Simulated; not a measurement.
# Al2O3: scans of the energy surface

This session takes Al2O3 and sets out to break the symmetry and see whether a relaxation comes back.

Program: an electronic-structure code. Level of theory: DFT r2SCAN, scalar-relativistic, plane waves, PAW. These are calculated values, not measurements.

1 further run of the same task is left out (set aside as unsound or not needed).

## 1. The structure to begin with

Symmetry: R3m, No. 160, trigonal system. The conventional cell has a = 3.003 Å, b = 3.003 Å, c = 17.340 Å, α = 90.00°, β = 90.00°, γ = 120.00°. Around Al (site symmetry 3m) lie 6 O at 1.96 to 1.98 Å. Around Al (site symmetry 3m) lie 5 O at 1.73 to 1.96 Å. Around O (site symmetry 3m) lie 3 Al at 1.73 Å. O (site symmetry 3m) has 4 Al at 1.93 to 1.98 Å as nearest neighbours. Around O (site symmetry 3m) lie 4 Al at 1.96 Å.

Structure file:

```cif
data_structure
_symmetry_space_group_name_H-M 'R3m:H'
_symmetry_Int_Tables_number 160
_cell_length_a 3.0028
_cell_length_b 3.0028
_cell_length_c 17.3401
_cell_angle_alpha 90.000
_cell_angle_beta 90.000
_cell_angle_gamma 120.000
_cell_volume 135.40
loop_
_atom_site_label
_atom_site_type_symbol
_atom_site_symmetry_multiplicity
_atom_site_Wyckoff_symbol
_atom_site_fract_x
_atom_site_fract_y
_atom_site_fract_z
_atom_site_occupancy
Al1 Al 3 a 0.00000 0.00000 0.19305 1
Al2 Al 3 a 0.66667 0.33333 0.02665 1
O1 O 3 a 0.00000 0.00000 0.02805 1
O2 O 3 a 0.33333 0.66667 0.24880 1
O3 O 3 a 0.66667 0.33333 0.13978 1
```

It goes back to an entry of the Materials Project, which need not be the stable form.

It is the result of an earlier relaxation at this level (volume 9.03 Å³/atom; gap on the mesh: 5.07 eV).

## 2. The reference: the undisturbed cell on the scan's mesh

input.yaml reads:

```yaml
crystal:
  lattice:
    - [1.5013901929, 0.866828032, 5.780028507]
    - [-1.5013901929, 0.866828032, 5.780028507]
    - [0.0, -1.7336560641, 5.780028507]
  atoms:
    - { symbol: Al, position: [0.8069506708, 0.8069506708, 0.8069506708] }
    - { symbol: Al, position: [0.3066814008, 0.3066814008, 0.3066814008] }
    - { symbol: O, position: [0.9719496606, 0.9719496606, 0.9719496606] }
    - { symbol: O, position: [0.4178672343, 0.4178672343, 0.4178672343] }
    - { symbol: O, position: [0.1935500134, 0.1935500134, 0.1935500134] }
basis:
  ecutwfc: 500
kpoints:
  mp_grid: { grid: [12, 12, 12] }
hamiltonian:
  xc: r2scan
scf:
  occupations: { method: gaussian, width: 0.05 }
output:
  forces: true
  stress: true
  eigenvalues: true
  write_density: true
  write_potential: true
  elf: true
  volumetric_format: npy
```

Started as:

```sh
> dft run input.yaml --threads 1 --pin off --max-ram 2560MiB --backend cpu --events-out ev --progress --plain --runs-dir out
```

Output:

```text
Warning: RAYON_NUM_THREADS=1 ignored (pool sized by the plan → 1); use --threads N
basis.fft_grid_basis auto: the FFT boxes are laid along the combinations [[1, -1, 0], [0, 1, 0], [0, -1, 1]] of the cell's own vectors, 3.003, 6.034 and 3.003 Å long. The dense box has 24×45×24 points. Along the cell's own vectors, as sized, it would have 45×45×45, 3.52 times as many. Of the 6 symmetry operations that the crystal satisfies within crystal.symmetry.tolerance (time reversal apart; of a slab, those that keep its plane) the dense box along the cell's own vectors carries 6, and the one as laid loses 4 of those. basis.fft_grid_basis: typed keeps the cell's own vectors: state it where this run's energies or levels are differenced outside the engine with another run's, or held beside a run that keeps those vectors. Those combinations have planes normal to reciprocal vector 3, as the cell's own vectors have. Each planar average written beside output.write_density, output.write_potential has a row for each plane of the box: 24. The volumetric files lie along those combinations, not along the cell's own vectors: a cube or XSF file states them, and fields.json those of NumPy files.
Engine: dft, x86_64-unknown-linux-gnu
Pseudopotentials: kind: paw
Pseudopotential: Al, paw, valence charge 3, recommended cutoff 500 eV (meta_gga), Al.paw
Pseudopotential: O, paw, valence charge 6, recommended cutoff 500 eV (meta_gga), O.paw
Functional definition: r2SCAN
  parameter k0 = 0.174
  parameter k1 = 0.065
  parameter a1 = 4.9479
  exchange = r2scan_x(k0 = k0, k1 = k1, a1 = a1)
  correlation = r2scan_c
Crystal: 5 atoms, lattice volume = 45.134 Å³
Basis set: ecut = 500 eV, 1167 PW (Γ), FFT grids on a1−a2, a2, −a2+a3, exchange–correlation on 96×180×96 points (64 copies of the dense FFT grid, shifted against one another)
Bands: 17, of which v1, the nominal top of the filled ones, is band 12 counted from 1 (11 counted from 0)
Symmetry: 6 space group operations
Space group: R3m (ITA 160), of the structure as read, at distance tolerance 3.6e-5 Å
k-points: 189 of 1728 (time reversal used)
Non-local potential: Al, projectors of the file, l = 0: 2, l = 1: 2, l = 2: 1
Non-local potential: O, projectors of the file, l = 0: 2, l = 1: 2, l = 2: 1
PAW form: soft (Blöchl's): semilocal exchange-correlation on the pseudo side does not see the compensation charge
PAW frozen core: Al, regenerated for the run's functional (the file was generated under x = pbe(κ = 0.804, μ = 0.2195149727645171), c = pbe(β = 0.06672455060314922))
PAW frozen core: O, regenerated for the run's functional (the file was generated under x = pbe(κ = 0.804, μ = 0.2195149727645171), c = pbe(β = 0.06672455060314922))
PAW one-centre angular grid: Al, 302 points (default); XC on 160 Gauss nodes
PAW one-centre angular grid: O, 302 points (default); XC on 160 Gauss nodes
Initial density: superposition of atomic densities (neutral atoms: chi_scale 0, normalization atom), corrected by the library's trained network
Initial wavefunctions: pseudopotential atomic-orbital guess
Functional: x = r2scan, c = r2scan; τ floored in thin density (d = 2e-4 eV/Å³)
SCF iter   1: F=—  HF=-2794.553939 eV  |F-HF|=—  |Δ(HF+E_count)|=         —  Δρ=9.18e-3  dr2=4.01e-2  dr2_τ=3.19e-1  ethr=1.77e-3  ⟨swp⟩=6.0  Hψ=18977  notcnv=0
preconditioner: auto → none  [insulator: Δε(μ)=5.077 eV  Ē_g=18.126 eV  σ=0.050 eV  W_gap=1.00  n_scr=10 (ndim 8)  ℏωp=27.1 eV  f_vac=0.000  D(μ)=0.00/eV (n_scr^D=0)  ε∞_Penn≈3.2]
SCF iter   2: F=—  HF=-2794.781195 eV  |F-HF|=—  |Δ(HF+E_count)|=   2.27e-1  Δρ=5.57e-3  dr2=5.34e-3  dr2_τ=1.29e-3  ethr=1.67e-4  ⟨swp⟩=3.0  Hψ=8346  notcnv=0  defer=189
SCF iter   3: F=—  HF=-2794.780982 eV  |F-HF|=—  |Δ(HF+E_count)|=   2.12e-4  Δρ=2.24e-3  dr2=1.12e-3  dr2_τ=1.51e-4  ethr=2.23e-5  ⟨swp⟩=2.9  Hψ=5354  notcnv=0  defer=189
SCF iter   4: F=—  HF=-2794.780951 eV  |F-HF|=—  |Δ(HF+E_count)|=   3.17e-5  Δρ=1.18e-3  dr2=5.20e-4  dr2_τ=7.65e-5  ethr=4.67e-6  ⟨swp⟩=2.0  Hψ=4756  notcnv=0  defer=189
SCF iter   5: F=—  HF=-2794.780810 eV  |F-HF|=—  |Δ(HF+E_count)|=   1.40e-4  Δρ=1.24e-4  dr2=4.79e-6  dr2_τ=5.36e-7  ethr=2.17e-6  ⟨swp⟩=2.5  Hψ=4735  notcnv=0  defer=189
SCF iter   6: F=—  HF=-2794.780810 eV  |F-HF|=—  |Δ(HF+E_count)|=   4.72e-7  Δρ=6.61e-5  dr2=1.56e-6  dr2_τ=1.59e-7  ethr=1.99e-8  ⟨swp⟩=2.0  Hψ=5158  notcnv=0  defer=189
SCF iter   7: F=—  HF=-2794.780810 eV  |F-HF|=—  |Δ(HF+E_count)|=   8.39e-8  Δρ=2.80e-5  dr2=2.98e-7  dr2_τ=1.25e-8  ethr=6.51e-9  ⟨swp⟩=2.4  Hψ=4927  notcnv=0  defer=189
SCF iter   8: F=-2794.780810 eV  HF=-2794.780810 eV  |F-HF|=1.07e-9  |Δ(HF+E_count)|=   1.81e-9  Δρ=3.45e-6  dr2=3.40e-9  dr2_τ=5.44e-10  ethr=4.17e-10  ⟨swp⟩=12.5  Hψ=24027  notcnv=0
SCF 1 converged in 8 iterations: F = -2794.780810 eV  dr2 = 3.40e-9
SCF converged after 8 iterations
Free energy (F): -2794.780810 eV
Harris-Foulkes:  -2794.780810 eV  (|F-HF|=1.07e-9)
Internal energy: -2794.780810 eV  (E = F + TS)
E sigma→0 (E₀):  -2794.780810 eV
Fermi energy:    9.945776 eV
--- Per-component energies (eV) ---
  E_band       = 3.105569
  E_kinetic    = 594.256724
  E_local      = -1039.372578  (includes V_loc(G=0)·N_el)
  E_nonlocal   = 159.635035
  E_hartree    = 386.809665
  E_xc         = -299.776594
  E_vxc        = -388.317586  (∫ρ·V_xc dr)
  E_paw        = -1428.332446  (= ΣΔE_a)
  E_vpaw       = -120.383464  (= ΣTr[D̂ρ^β])
  E_aug_tail   = 0.003267  (compensation charges beyond the density's cutoff)
  E_vtau       = 23.664298  (kinetic-family band-sum trace: ∫τ·v_τ [+ j·A + Jᵃ·Aᵃ] dr)
  E_ewald      = -1167.787844
  E_core_change = -0.216039  (= ΣΔE_core)
  E_smearing   = -0.000000  (= −TS)
  E_closure    = 0.000000  (closes the sum)
  Σ components = -2794.780810   (vs F -2794.780810, Δ=0.00e0)
--- Forces (eV/Å), atoms counted from 1 ---
  atom   1  Al     0.00000000     0.00000000    -0.00022577
  atom   2  Al    -0.00000000     0.00000000    -0.00016810
  atom   3  O      0.00000000     0.00000000    -0.00064160
  atom   4  O      0.00000000    -0.00000000     0.00009528
  atom   5  O      0.00000000    -0.00000000     0.00039819
  max |Σ_I F_I| component: 5.42e-4 eV/Å
--- Stress (GPa, compression-positive) ---
        0.004629       0.000000       0.000000
        0.000000       0.004629       0.000000
        0.000000       0.000000      -0.012287
  P = ⅓ Tr σ = -0.0010 GPa (-0.010 kbar)
--- Band table (eV; the first three rows and the last of 189) ---
  k-point 0: bands = ["-13.3969", "-11.6318", "-10.4815", "2.3574", "2.8941", "3.4306", "3.4306", "5.4869", "5.4869", "6.4021", "6.4021", "7.4131", "12.4784", "16.0128", "16.1548", "21.0056", "21.0056"]
  k-point 1: bands = ["-13.3273", "-11.5928", "-10.4541", "2.1546", "2.8477", "3.3869", "3.4527", "5.3650", "5.4021", "6.1297", "6.4067", "7.3153", "12.8811", "16.2214", "16.3639", "20.7144", "21.2301"]
  k-point 2: bands = ["-13.1288", "-11.4817", "-10.3853", "1.6786", "2.6411", "3.2712", "3.4511", "4.9478", "5.1914", "5.7263", "6.4014", "7.0654", "13.7879", "16.5120", "17.0269", "20.1376", "20.7919"]
  k-point 188: bands = ["-13.1656", "-12.2214", "-10.0669", "1.3023", "3.4165", "3.4165", "5.2821", "5.5593", "5.5593", "5.6009", "6.3425", "6.3425", "13.9191", "14.7181", "16.0292", "20.9231", "20.9231"]
```

Run time: 20 s. Hardware: 1 thread of Intel Xeon 6975P-C (Granite Rapids), shared host; peak memory 0.61 GiB.

The maps below are laid out on this run's own conventional cell (a, b, c = 3.003, 3.003, 17.340 Å).

Density in a lattice plane of the grid's cell (edges 3.00 and 17.34 Å, at 0.333 of the third edge), which holds Al and O.

Ten even steps from '0' (0.03 e/Å³) to '9' (7.30 e/Å³):
```
000000
000000
000000
000000
000494
000000
000000
000000
000252
000141
000000
000000
000010
000494
000000
000000
000000
000000
000000
000000
```
Columns run along the first of these edges and rows up along the second, over one cell in 6 and 20 even steps from the bottom left corner. Atoms in the plane (fractional): Al at (0.67, 0.14), Al at (0.67, 0.64), O at (0.67, 0.31), O at (0.67, 0.75), O at (0.67, 0.53).

ELF in the same plane.

Values, 12 rows by 6 columns:
```
0.08 0.11 0.08 0.03 0.01 0.03
0.49 0.78 0.48 0.08 0.05 0.08
0.61 0.09 0.59 0.79 0.29 0.78
0.44 0.60 0.43 0.05 0.04 0.05
0.07 0.12 0.09 0.45 0.78 0.45
0.49 0.08 0.49 0.82 0.77 0.82
0.60 0.79 0.60 0.08 0.02 0.11
0.43 0.06 0.43 0.81 0.80 0.80
0.07 0.14 0.07 0.30 0.58 0.30
0.49 0.49 0.49 0.13 0.01 0.17
0.60 0.66 0.59 0.28 0.09 0.26
0.45 0.59 0.44 0.10 0.03 0.12
```
Columns run along the first of these edges and rows up along the second, over one cell in 6 and 12 even steps from the bottom left corner. Atoms in the plane (fractional): Al at (0.67, 0.14), Al at (0.67, 0.64), O at (0.67, 0.31), O at (0.67, 0.75), O at (0.67, 0.53).

Both are smooth fields of the valence electrons: close to the nuclei they are not physical.

Outside the cores ELF peaks at 0.87 on the O–Al line, 0.6 Å from O; 0.86 in the shell around O, 0.6 Å from O.

The reference gives a free energy of -2794.7808 eV, pressure 0.00 GPa, largest force 0.001 eV/Å and gap on the mesh 5.07 eV.

## 3. The disturbance

All atoms moved at random, sigma 0.15 Å a component. Displacements in the unstrained cell, with the mean shift removed:

```
atom  ux (Å)  uy (Å)  uz (Å)
 Al1   0.012  -0.057  -0.080
 Al2  -0.180  -0.024  -0.057
  O3   0.090   0.049   0.086
  O4   0.000   0.019  -0.010
  O5   0.077   0.012   0.061
```

## 4. Single point of the disturbed structure

input.yaml reads:

```yaml
crystal:
  lattice:
    - [1.5013901929, 0.866828032, 5.780028507]
    - [-1.5013901929, 0.866828032, 5.780028507]
    - [0.0, -1.7336560641, 5.780028507]
  atoms:
    - { symbol: Al, position: [0.7954790945, 0.7873276204, 0.8242412321] }
    - { symbol: Al, position: [0.2390293079, 0.3587340196, 0.3124971633] }
    - { symbol: O, position: [1.0164287719, 0.9563701122, 0.9579726452] }
    - { symbol: O, position: [0.4209185979, 0.4208824749, 0.4099919857] }
    - { symbol: O, position: [0.2251432077, 0.1736847528, 0.1922959536] }
basis:
  ecutwfc: 500
kpoints:
  mp_grid: { grid: [12, 12, 12] }
hamiltonian:
  xc: r2scan
scf:
  occupations: { method: gaussian, width: 0.05 }
output:
  forces: true
  stress: true
  eigenvalues: true
  write_density: true
  write_potential: true
  elf: true
  volumetric_format: npy
```

Started as:

```sh
> dft run input.yaml --threads 1 --pin off --max-ram 2560MiB --backend cpu --events-out ev --progress --plain --runs-dir out
```

Output, shortened:

```text
Warning: RAYON_NUM_THREADS=1 ignored (pool sized by the plan → 1); use --threads N
[...]
[... 4 set-up lines as earlier in the session ...]
[...]
Crystal: 5 atoms, lattice volume = 45.134 Å³
Basis set: ecut = 500 eV, 1167 PW (Γ), FFT grids on a1−a2, a2, −a2+a3, exchange–correlation on 96×180×96 points (64 copies of the dense FFT grid, shifted against one another)
Bands: 17, of which v1, the nominal top of the filled ones, is band 12 counted from 1 (11 counted from 0)
Symmetry: 1 space group operations
Space group: P1 (ITA 1), of the structure as read, at distance tolerance 3.6e-5 Å
k-points: 868 of 1728 (time reversal used)
[...]
SCF converged after 8 iterations
Free energy (F): -2793.765631 eV
[...]
E sigma→0 (E₀):  -2793.765631 eV
Fermi energy:    9.831899 eV
[...]
--- Forces (eV/Å), atoms counted from 1 ---
  atom   1  Al     0.07591171     0.54690103     1.10224740
  atom   2  Al     6.48300741    -1.47167089    -0.27379729
  atom   3  O     -6.11531995     1.47696821    -0.11113057
  atom   4  O      0.15584436    -0.45930708     0.56403997
  atom   5  O     -0.59946975    -0.09289463    -1.28144284
[...]
--- Stress (GPa, compression-positive) ---
        7.157665     -20.709489      -3.003281
      -20.708743      13.740989       1.100731
       -3.003395       1.100923       1.876116
  P = ⅓ Tr σ = 7.5916 GPa (75.916 kbar)
--- Band table (eV; the first three rows and the last of 868) ---
  k-point 0: bands = ["-13.3549", "-11.5635", "-10.6308", "2.1552", "2.9231", "3.0914", "4.2951", "5.3387", "5.4702", "6.2628", "6.5439", "7.3485", "12.3153", "15.8471", "15.9923", "21.0369", "21.3465"]
[...]
```

It took 88 s on 1 thread of Intel Xeon 6975P-C (Granite Rapids), shared host; peak memory 1.2 GiB.

Density in a lattice plane of the grid's cell (edges 3.00 and 3.00 Å, at 0.910 of the third edge), which holds Al and O.

Ten even steps from '0' (0.06 e/Å³) to '9' (7.29 e/Å³):
```
998642110000000000123578
998753210000000000012357
777653210000000000001245
455543210000000000000123
233332110000000000000011
112221110000000000000001
011111100000000000000000
000000000000000000000000
000000000000000000000000
000000000000000000000000
000000000000000000000000
000000000000000000000000
000000000000000000000000
000000000000000000000000
000000000000000000011111
110000000000000000111222
321100000000000001122333
543210000000000001123555
765321000000000001124677
987532100000000000124689
```
Columns run along the first of these edges and rows up along the second, over one cell in 24 and 20 even steps from the bottom left corner. Atoms in the plane (fractional): Al at (0.24, 0.31), O at (0.02, 0.96).

ELF in the same plane.

Values, 12 rows by 12 columns:
```
0.39 0.50 0.75 0.82 0.70 0.34 0.08 0.20 0.54 0.77 0.80 0.66
0.70 0.66 0.75 0.81 0.73 0.49 0.14 0.10 0.31 0.64 0.79 0.80
0.85 0.84 0.83 0.81 0.73 0.53 0.21 0.07 0.12 0.40 0.69 0.81
0.80 0.83 0.83 0.80 0.69 0.48 0.19 0.06 0.06 0.15 0.42 0.67
0.48 0.55 0.60 0.64 0.56 0.35 0.13 0.06 0.05 0.06 0.13 0.29
0.03 0.04 0.05 0.11 0.18 0.15 0.08 0.07 0.09 0.11 0.08 0.04
0.04 0.01 0.01 0.01 0.01 0.04 0.08 0.15 0.26 0.36 0.35 0.20
0.32 0.04 0.01 0.02 0.02 0.02 0.12 0.34 0.50 0.62 0.66 0.60
0.77 0.33 0.02 0.03 0.01 0.01 0.18 0.54 0.69 0.75 0.79 0.81
0.84 0.74 0.36 0.05 0.01 0.01 0.19 0.62 0.76 0.81 0.81 0.82
0.72 0.82 0.77 0.47 0.12 0.02 0.13 0.56 0.77 0.83 0.78 0.69
0.39 0.66 0.83 0.81 0.51 0.13 0.07 0.39 0.71 0.82 0.76 0.53
```
Columns run along the first of these edges and rows up along the second, over one cell in 12 and 12 even steps from the bottom left corner. Atoms in the plane (fractional): Al at (0.24, 0.31), O at (0.02, 0.96).

Both are smooth fields of the valence electrons: close to the nuclei they are not physical.

Outside the cores ELF peaks at 0.87 on the O–Al line, 0.7 Å from O; 0.86 in the shell around O, 0.6 Å from O.

(Part 1 of 2 ends here.)
